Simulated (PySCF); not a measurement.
# TeBr⁻: changing the method, part 3 of 4

PySCF 2.14.0; each run moves one setting of the base script, with the edits that it forces.

## 5. MP2

Run 3 changes step after the SCF: none → mp2.

input.py

```python
from pyscf import gto, scf, mp

mol = gto.M(
    atom='Te 0 0 0; Br 0 0 2.662',
    basis='3-21g',
    charge=-1,
    spin=0,
    verbose=4,
)
mf = scf.RHF(mol)
mf.kernel()
mp.MP2(mf).kernel()
mf.dip_moment()
print('orbital energies (hartree):', mf.mo_energy[..., max(0, mol.nelec[1]-3):mol.nelec[0]+3].round(4))
```

Launch:

```bash
$ OMP_NUM_THREADS=1 python input.py
```

Log:

```text
[... 36 set-up lines left out, the same as in an earlier log ...]
init E= -9123.78695354826
  HOMO = -0.268406956967319  LUMO = -0.145773263787573  gap/eV = 3.33703
cycle= 1 E= -9142.8102172961  delta_E=  -19  |g|= 0.253  |ddm|= 1.82
  HOMO = -0.0638817631667785  LUMO = 0.253725865718805  gap/eV = 8.64254
cycle= 2 E= -9142.82961304975  delta_E= -0.0194  |g|= 0.0316  |ddm|= 0.654
  HOMO = -0.0921432492551578  LUMO = 0.225205937195551  gap/eV = 8.63551
cycle= 3 E= -9142.82994007057  delta_E= -0.000327  |g|= 0.00539  |ddm|= 0.0688
  HOMO = -0.0931885876459663  LUMO = 0.225302519258969  gap/eV = 8.66658
cycle= 4 E= -9142.82995755178  delta_E= -1.75e-05  |g|= 0.001  |ddm|= 0.0183
  HOMO = -0.0929483894786471  LUMO = 0.225508432532275  gap/eV = 8.66565
cycle= 5 E= -9142.82995846734  delta_E= -9.16e-07  |g|= 0.0004  |ddm|= 0.00293
  HOMO = -0.0930532163254788  LUMO = 0.225488841698783  gap/eV = 8.66797
cycle= 6 E= -9142.82995857995  delta_E= -1.13e-07  |g|= 5.91e-05  |ddm|= 0.00135
  HOMO = -0.093061025809007  LUMO = 0.225488389746138  gap/eV = 8.66817
cycle= 7 E= -9142.82995858299  delta_E= -3.04e-09  |g|= 5.32e-06  |ddm|= 0.000233
  HOMO = -0.0930614885201229  LUMO = 0.225487911745441  gap/eV = 8.66817
cycle= 8 E= -9142.829958583  delta_E= -1.09e-11  |g|= 3.07e-07  |ddm|= 2.01e-05
  HOMO = -0.0930614456147268  LUMO = 0.225488010152848  gap/eV = 8.66817
Extra cycle  E= -9142.82995858302  delta_E= -2e-11  |g|= 6.79e-08  |ddm|= 8.75e-07
converged SCF energy = -9142.82995858302

******** <class 'pyscf.mp.mp2.RMP2'> ********
nocc = 44, nmo = 53
E(RMP2) = -9142.89553309793  E_corr = -0.0655745149142246
E(SCS-RMP2) = -9142.89641548965  E_corr = -0.0664569066359988
E_corr(same-spin) = -0.0141144360704663
E_corr(oppo-spin) = -0.0514600788437584

WARN: System has nonzero charge -1; the dipole moment is origin-dependent.
Location of origin: [0. 0. 0.]

Dipole moment(X, Y, Z, Debye): -0.00000,  0.00000, -5.48840
orbital energies (hartree): [-0.2172 -0.0931 -0.0931  0.2255  0.6417  0.6936]
```

Run time: 0.67 s. Hardware: 1 thread of Intel Xeon 6975P-C, shared host.

This run: E(SCF) = -9142.829959 Eh (no change), 8 cycles, E(MP2) − E(SCF) = -0.06557 Eh.

## 6. Hf,lyp (RKS)

Run 4 changes functional: none (Hartree–Fock) → hf,lyp; SCF type: RHF → RKS; step after the SCF: none → analyze.

input.py

```python
from pyscf import gto, dft

mol = gto.M(
    atom='Te 0 0 0; Br 0 0 2.662',
    basis='3-21g',
    charge=-1,
    spin=0,
    verbose=4,
)
mf = dft.RKS(mol, xc='hf,lyp')
mf.kernel()
mf.analyze()
print('orbital energies (hartree):', mf.mo_energy[..., max(0, mol.nelec[1]-3):mol.nelec[0]+3].round(4))
```

Launch:

```bash
$ OMP_NUM_THREADS=1 python input.py
```

Log:

```text
[... 20 set-up lines left out, the same as in an earlier log ...]
******** <class 'pyscf.dft.rks.RKS'> ********
method = RKS
[... 12 set-up lines left out, the same as in an earlier log ...]
XC library pyscf.dft.libxc version 7.0.0
    S. Lehtola, C. Steigemann, M. J.T. Oliveira, and M. A.L. Marques.,  SoftwareX 7, 1–5 (2018)
XC functionals = hf,lyp
    C. Lee, W. Yang, and R. G. Parr.,  Phys. Rev. B 37, 785 (1988)
    B. Miehlich, A. Savin, H. Stoll, and H. Preuss.,  Chem. Phys. Lett. 157, 200 (1989)
radial grids:
    Treutler-Ahlrichs [JCP 102, 346 (1995); DOI:10.1063/1.469408] (M4) radial grids
[... 1 set-up line left out, the same as in an earlier log ...]
becke partition: Becke, JCP 88, 2547 (1988); DOI:10.1063/1.454033
pruning grids: <function nwchem_prune>
grids dens level: 3
symmetrized grids: False
atomic radii adjust function: <function treutler_atomic_radii_adjust>
small_rho_cutoff = 0
[... 2 set-up lines left out, the same as in an earlier log ...]
tot grids = 42384
init E= -9128.11730547294
  HOMO = -0.301606847962726  LUMO = -0.18106382539351  gap/eV = 3.28014
cycle= 1 E= -9147.17420975494  delta_E= -19.1  |g|= 0.259  |ddm|=  1.8
  HOMO = -0.0915515220311101  LUMO = 0.226047607528264  gap/eV = 8.64231
cycle= 2 E= -9147.194319381  delta_E= -0.0201  |g|= 0.0329  |ddm|= 0.665
  HOMO = -0.120127659249602  LUMO = 0.196948554600034  gap/eV = 8.62808
cycle= 3 E= -9147.19467025757  delta_E= -0.000351  |g|= 0.00549  |ddm|= 0.0706
  HOMO = -0.121351801757628  LUMO = 0.19695229537075  gap/eV = 8.66150
cycle= 4 E= -9147.19468740391  delta_E= -1.71e-05  |g|= 0.00109  |ddm|= 0.0179
  HOMO = -0.121060144551897  LUMO = 0.197190269920182  gap/eV = 8.66003
cycle= 5 E= -9147.19468842458  delta_E= -1.02e-06  |g|= 0.000403  |ddm|= 0.00307
  HOMO = -0.121164838603488  LUMO = 0.197170732688796  gap/eV = 8.66235
cycle= 6 E= -9147.19468854331  delta_E= -1.19e-07  |g|= 5.73e-05  |ddm|= 0.00139
  HOMO = -0.121172910639171  LUMO = 0.197170441508065  gap/eV = 8.66256
cycle= 7 E= -9147.1946885461  delta_E= -2.79e-09  |g|= 5.01e-06  |ddm|= 0.000225
  HOMO = -0.121173376598846  LUMO = 0.197169910228601  gap/eV = 8.66256
cycle= 8 E= -9147.19468854611  delta_E= -9.09e-12  |g|= 2.91e-07  |ddm|= 1.89e-05
  HOMO = -0.121173332436604  LUMO = 0.197170006042607  gap/eV = 8.66256
Extra cycle  E= -9147.19468854611  delta_E=    0  |g|= 6.32e-08  |ddm|= 8.18e-07
converged SCF energy = -9147.19468854611
**** SCF Summaries ****
Total Energy =                       -9147.194688546107500
Nuclear Repulsion Energy =             361.796590486250977
One-electron Energy =               -13380.820699087047615
Two-electron Energy =                 3871.829420054689763
Two-electron Coulomb Energy =         4134.893180382266110
DFT Exchange-Correlation Energy =     -263.063760327576574
HOMO-LUMO gap [eV] =                     8.662563470253330
**** MO energy ****
MO #1   energy= -1123.81965846463  occ= 2
MO #2   energy= -486.589948020109  occ= 2
MO #3   energy= -171.710731049718  occ= 2
MO #4   energy= -160.262503005783  occ= 2
MO #5   energy= -160.261144808227  occ= 2
MO #6   energy= -160.261144808227  occ= 2
MO #7   energy= -64.5997983196811  occ= 2
MO #8   energy= -57.7880156235688  occ= 2
MO #9   energy= -57.7867083719202  occ= 2
MO #10  energy= -57.7867083719199  occ= 2
MO #11  energy= -35.4617373996075  occ= 2
MO #12  energy= -30.5323308485162  occ= 2
MO #13  energy= -30.526182848496   occ= 2
MO #14  energy= -30.5261828484959  occ= 2
MO #15  energy= -22.2045918936284  occ= 2
MO #16  energy= -22.2025085767016  occ= 2
MO #17  energy= -22.2025085767016  occ= 2
MO #18  energy= -22.1965722231505  occ= 2
MO #19  energy= -22.1965722140509  occ= 2
MO #20  energy= -9.59057514832935  occ= 2
MO #21  energy= -7.17111904163896  occ= 2
MO #22  energy= -7.1633493952518   occ= 2
MO #23  energy= -7.16334939525176  occ= 2
MO #24  energy= -6.46613372570002  occ= 2
MO #25  energy= -4.69483056152623  occ= 2
MO #26  energy= -4.67699295614873  occ= 2
MO #27  energy= -4.6769929561487   occ= 2
MO #28  energy= -2.8999708856859   occ= 2
MO #29  energy= -2.8969994942535   occ= 2
MO #30  energy= -2.89699949425349  occ= 2
MO #31  energy= -2.88848605063277  occ= 2
MO #32  energy= -2.88848580313183  occ= 2
MO #33  energy= -1.87933323261083  occ= 2
MO #34  energy= -1.87228071028568  occ= 2
MO #35  energy= -1.87228071028565  occ= 2
MO #36  energy= -1.85246477029569  occ= 2
MO #37  energy= -1.85246465671846  occ= 2
MO #38  energy= -0.805286921792493 occ= 2
MO #39  energy= -0.525523943114473 occ= 2
MO #40  energy= -0.249223160153916 occ= 2
MO #41  energy= -0.246772905387931 occ= 2
MO #42  energy= -0.246772905387917 occ= 2
MO #43  energy= -0.121173332436613 occ= 2
MO #44  energy= -0.121173332436604 occ= 2
MO #45  energy= 0.197170006042607  occ= 0
MO #46  energy= 0.613852608390724  occ= 0
MO #47  energy= 0.664992199070795  occ= 0
MO #48  energy= 0.669866796743851  occ= 0
MO #49  energy= 0.669866796743979  occ= 0
MO #50  energy= 1.00102859149545   occ= 0
MO #51  energy= 1.02648170171651   occ= 0
MO #52  energy= 1.02648170171662   occ= 0
MO #53  energy= 1.15600004296341   occ= 0
 ** Mulliken pop on meta-lowdin orthogonal AOs  **
 ** Mulliken pop  **
pop of  0 Te 1s           2.00000
pop of  0 Te 2s           1.99996
pop of  0 Te 3s           1.99979
pop of  0 Te 4s           1.99891
pop of  0 Te 5s           1.94814
pop of  0 Te 6s           0.01239
pop of  0 Te 2px          1.99999
pop of  0 Te 2py          1.99999
pop of  0 Te 2pz          1.99998
pop of  0 Te 3px          1.99991
pop of  0 Te 3py          1.99991
pop of  0 Te 3pz          1.99986
pop of  0 Te 4px          1.99952
pop of  0 Te 4py          1.99952
pop of  0 Te 4pz          1.99904
pop of  0 Te 5px          1.99462
pop of  0 Te 5py          1.99462
pop of  0 Te 5pz          0.57772
pop of  0 Te 6px          0.00585
pop of  0 Te 6py          0.00585
pop of  0 Te 6pz          0.00154
pop of  0 Te 3dxy         2.00000
pop of  0 Te 3dyz         2.00000
pop of  0 Te 3dz^2        1.99998
pop of  0 Te 3dxz         2.00000
pop of  0 Te 3dx2-y2      2.00000
pop of  0 Te 4dxy         2.00000
pop of  0 Te 4dyz         1.99999
pop of  0 Te 4dz^2        1.99976
pop of  0 Te 4dxz         1.99999
pop of  0 Te 4dx2-y2      2.00000
pop of  1 Br 1s           2.00000
pop of  1 Br 2s           1.99992
pop of  1 Br 3s           1.99943
pop of  1 Br 4s           1.95548
pop of  1 Br 5s           0.00561
pop of  1 Br 2px          1.99998
pop of  1 Br 2py          1.99998
pop of  1 Br 2pz          1.99998
pop of  1 Br 3px          1.99986
pop of  1 Br 3py          1.99986
pop of  1 Br 3pz          1.99974
pop of  1 Br 4px          1.99877
pop of  1 Br 4py          1.99877
pop of  1 Br 4pz          1.50210
pop of  1 Br 5px          0.00152
pop of  1 Br 5py          0.00152
pop of  1 Br 5pz          0.00083
pop of  1 Br 3dxy         2.00000
pop of  1 Br 3dyz         1.99998
pop of  1 Br 3dz^2        1.99987
pop of  1 Br 3dxz         1.99998
pop of  1 Br 3dx2-y2      2.00000
 ** Mulliken atomic charges  **
charge of    0Te =     -0.53681
charge of    1Br =     -0.46319

WARN: System has nonzero charge -1; the dipole moment is origin-dependent.
Location of origin: [0. 0. 0.]

Dipole moment(X, Y, Z, Debye):  0.00000,  0.00000, -5.57660
orbital energies (hartree): [-0.2468 -0.1212 -0.1212  0.1972  0.6139  0.665 ]
```

Wall time 1.7 s (1 thread of Intel Xeon 6975P-C, shared host); peak memory 0.22 GiB.

Outcome: E(SCF) = -9147.194689 Eh, 8 cycles.

## 7. Lc_wpbe (RKS)

Run 5 changes functional: none (Hartree–Fock) → lc_wpbe; SCF type: RHF → RKS; step after the SCF: none → analyze.

input.py

```python
from pyscf import gto, dft

mol = gto.M(
    atom='Te 0 0 0; Br 0 0 2.662',
    basis='3-21g',
    charge=-1,
    spin=0,
    verbose=4,
)
mf = dft.RKS(mol, xc='lc_wpbe')
mf.kernel()
mf.analyze()
print('orbital energies (hartree):', mf.mo_energy[..., max(0, mol.nelec[1]-3):mol.nelec[0]+3].round(4))
```

Launch:

```bash
$ OMP_NUM_THREADS=1 python input.py
```

Log:

```text
[... 36 set-up lines left out, the same as in an earlier log ...]
XC functionals = lc_wpbe
    O. A. Vydrov and G. E. Scuseria.,  J. Chem. Phys. 125, 234109 (2006)
[... 12 set-up lines left out, the same as in an earlier log ...]
init E= -9127.55143895185
  HOMO = -0.303043267174042  LUMO = -0.187692353289091  gap/eV = 3.13886
cycle= 1 E= -9146.15350396494  delta_E= -18.6  |g|= 0.274  |ddm|= 1.83
  HOMO = -0.0631786511528507  LUMO = 0.223102925159486  gap/eV = 7.79012
cycle= 2 E= -9146.17882117384  delta_E= -0.0253  |g|= 0.0537  |ddm|= 0.814
  HOMO = -0.100397738593967  LUMO = 0.184996362647681  gap/eV = 7.76597
cycle= 3 E= -9146.17957821178  delta_E= -0.000757  |g|= 0.00427  |ddm|= 0.11
  HOMO = -0.101983028024865  LUMO = 0.184231111154047  gap/eV = 7.78828
cycle= 4 E= -9146.17958509645  delta_E= -6.88e-06  |g|= 0.00148  |ddm|= 0.0132
  HOMO = -0.101606539656214  LUMO = 0.184412309144485  gap/eV = 7.78297
cycle= 5 E= -9146.17958681102  delta_E= -1.71e-06  |g|= 0.00027  |ddm|= 0.00352
  HOMO = -0.101639808619581  LUMO = 0.184414191912887  gap/eV = 7.78393
cycle= 6 E= -9146.17958684817  delta_E= -3.72e-08  |g|= 2.43e-05  |ddm|= 0.000934
  HOMO = -0.101643271963709  LUMO = 0.18441533087643  gap/eV = 7.78405
cycle= 7 E= -9146.17958680161  delta_E= 4.66e-08  |g|= 3.72e-06  |ddm|= 0.000101
  HOMO = -0.101643901766931  LUMO = 0.184415268067432  gap/eV = 7.78407
cycle= 8 E= -9146.17958680162  delta_E= -1.09e-11  |g|= 3.92e-07  |ddm|= 1.48e-05
  HOMO = -0.101643862112991  LUMO = 0.184415377886726  gap/eV = 7.78407
Extra cycle  E= -9146.17958680162  delta_E= 3.64e-12  |g|= 1.07e-07  |ddm|= 1.15e-06
converged SCF energy = -9146.17958680162
**** SCF Summaries ****
Total Energy =                       -9146.179586801619735
Nuclear Repulsion Energy =             361.796590486250977
One-electron Energy =               -13380.900654646089606
Two-electron Energy =                 3872.924477358218610
Two-electron Coulomb Energy =         4134.931979093804330
DFT Exchange-Correlation Energy =     -262.007501735585777
HOMO-LUMO gap [eV] =                     7.784068404220116
**** MO energy ****
MO #1   energy= -1110.13263036734  occ= 2
MO #2   energy= -477.705768949398  occ= 2
MO #3   energy= -166.331413569716  occ= 2
MO #4   energy= -155.503259074211  occ= 2
MO #5   energy= -155.499751753028  occ= 2
MO #6   energy= -155.499751753027  occ= 2
MO #7   energy= -61.3987609518936  occ= 2
MO #8   energy= -55.0859339096693  occ= 2
MO #9   energy= -55.0820672445636  occ= 2
MO #10  energy= -55.0820672445634  occ= 2
MO #11  energy= -33.0788134894668  occ= 2
MO #12  energy= -28.4772031715245  occ= 2
MO #13  energy= -28.4673915380924  occ= 2
MO #14  energy= -28.4673915380924  occ= 2
MO #15  energy= -20.7235646834781  occ= 2
MO #16  energy= -20.7210784135203  occ= 2
MO #17  energy= -20.7210784135202  occ= 2
MO #18  energy= -20.7146310075637  occ= 2
MO #19  energy= -20.7146306994819  occ= 2
MO #20  energy= -8.33554178595793  occ= 2
MO #21  energy= -6.16880072019058  occ= 2
MO #22  energy= -6.15542354323565  occ= 2
MO #23  energy= -6.15542354323564  occ= 2
MO #24  energy= -5.59668037588606  occ= 2
MO #25  energy= -4.0374568593912   occ= 2
MO #26  energy= -4.01159708082735  occ= 2
MO #27  energy= -4.01159708082731  occ= 2
MO #28  energy= -2.33333672967248  occ= 2
MO #29  energy= -2.32985559696414  occ= 2
MO #30  energy= -2.32985559696414  occ= 2
MO #31  energy= -2.32018579229587  occ= 2
MO #32  energy= -2.32018133578077  occ= 2
MO #33  energy= -1.59741985059953  occ= 2
MO #34  energy= -1.58982408818499  occ= 2
MO #35  energy= -1.58982408818496  occ= 2
MO #36  energy= -1.5688939681614   occ= 2
MO #37  energy= -1.56889301109626  occ= 2
MO #38  energy= -0.695631043569137 occ= 2
MO #39  energy= -0.470313023368122 occ= 2
MO #40  energy= -0.227527285912842 occ= 2
MO #41  energy= -0.211850585312604 occ= 2
MO #42  energy= -0.2118505853126   occ= 2
MO #43  energy= -0.101643862113011 occ= 2
MO #44  energy= -0.101643862112991 occ= 2
MO #45  energy= 0.184415377886726  occ= 0
MO #46  energy= 0.580657046819241  occ= 0
MO #47  energy= 0.624569277287083  occ= 0
MO #48  energy= 0.640809303788533  occ= 0
MO #49  energy= 0.640809303788559  occ= 0
MO #50  energy= 0.9266787206203    occ= 0
MO #51  energy= 0.953319327477313  occ= 0
MO #52  energy= 0.953319327477427  occ= 0
MO #53  energy= 1.06506127910475   occ= 0
 ** Mulliken pop on meta-lowdin orthogonal AOs  **
 ** Mulliken pop  **
pop of  0 Te 1s           2.00000
pop of  0 Te 2s           1.99996
pop of  0 Te 3s           1.99971
pop of  0 Te 4s           1.99881
pop of  0 Te 5s           1.94996
pop of  0 Te 6s           0.01129
pop of  0 Te 2px          1.99999
pop of  0 Te 2py          1.99999
pop of  0 Te 2pz          1.99998
pop of  0 Te 3px          1.99985
pop of  0 Te 3py          1.99985
pop of  0 Te 3pz          1.99978
pop of  0 Te 4px          1.99936
pop of  0 Te 4py          1.99936
pop of  0 Te 4pz          1.99882
pop of  0 Te 5px          1.99559
pop of  0 Te 5py          1.99559
pop of  0 Te 5pz          0.61693
pop of  0 Te 6px          0.00517
pop of  0 Te 6py          0.00517
pop of  0 Te 6pz          0.00256
pop of  0 Te 3dxy         2.00000
pop of  0 Te 3dyz         2.00000
pop of  0 Te 3dz^2        1.99997
pop of  0 Te 3dxz         2.00000
pop of  0 Te 3dx2-y2      2.00000
pop of  0 Te 4dxy         2.00000
pop of  0 Te 4dyz         1.99998
pop of  0 Te 4dz^2        1.99964
pop of  0 Te 4dxz         1.99998
pop of  0 Te 4dx2-y2      2.00000
pop of  1 Br 1s           2.00000
pop of  1 Br 2s           1.99986
pop of  1 Br 3s           1.99957
pop of  1 Br 4s           1.95399
pop of  1 Br 5s           0.00570
pop of  1 Br 2px          1.99998
pop of  1 Br 2py          1.99998
pop of  1 Br 2pz          1.99997
pop of  1 Br 3px          1.99956
pop of  1 Br 3py          1.99956
pop of  1 Br 3pz          1.99931
pop of  1 Br 4px          1.99922
pop of  1 Br 4py          1.99922
pop of  1 Br 4pz          1.46371
pop of  1 Br 5px          0.00132
pop of  1 Br 5py          0.00132
pop of  1 Br 5pz          0.00068
pop of  1 Br 3dxy         2.00000
pop of  1 Br 3dyz         1.99998
pop of  1 Br 3dz^2        1.99981
pop of  1 Br 3dxz         1.99998
pop of  1 Br 3dx2-y2      2.00000
 ** Mulliken atomic charges  **
charge of    0Te =     -0.57730
charge of    1Br =     -0.42270

WARN: System has nonzero charge -1; the dipole moment is origin-dependent.
Location of origin: [0. 0. 0.]

Dipole moment(X, Y, Z, Debye):  0.00000, -0.00000, -5.08024
orbital energies (hartree): [-0.2119 -0.1016 -0.1016  0.1844  0.5807  0.6246]
```

It took 3 s on 1 thread of Intel Xeon 6975P-C, shared host.

Outcome: E(SCF) = -9146.179587 Eh, 8 cycles.

(Continued in part 4 of 4.)
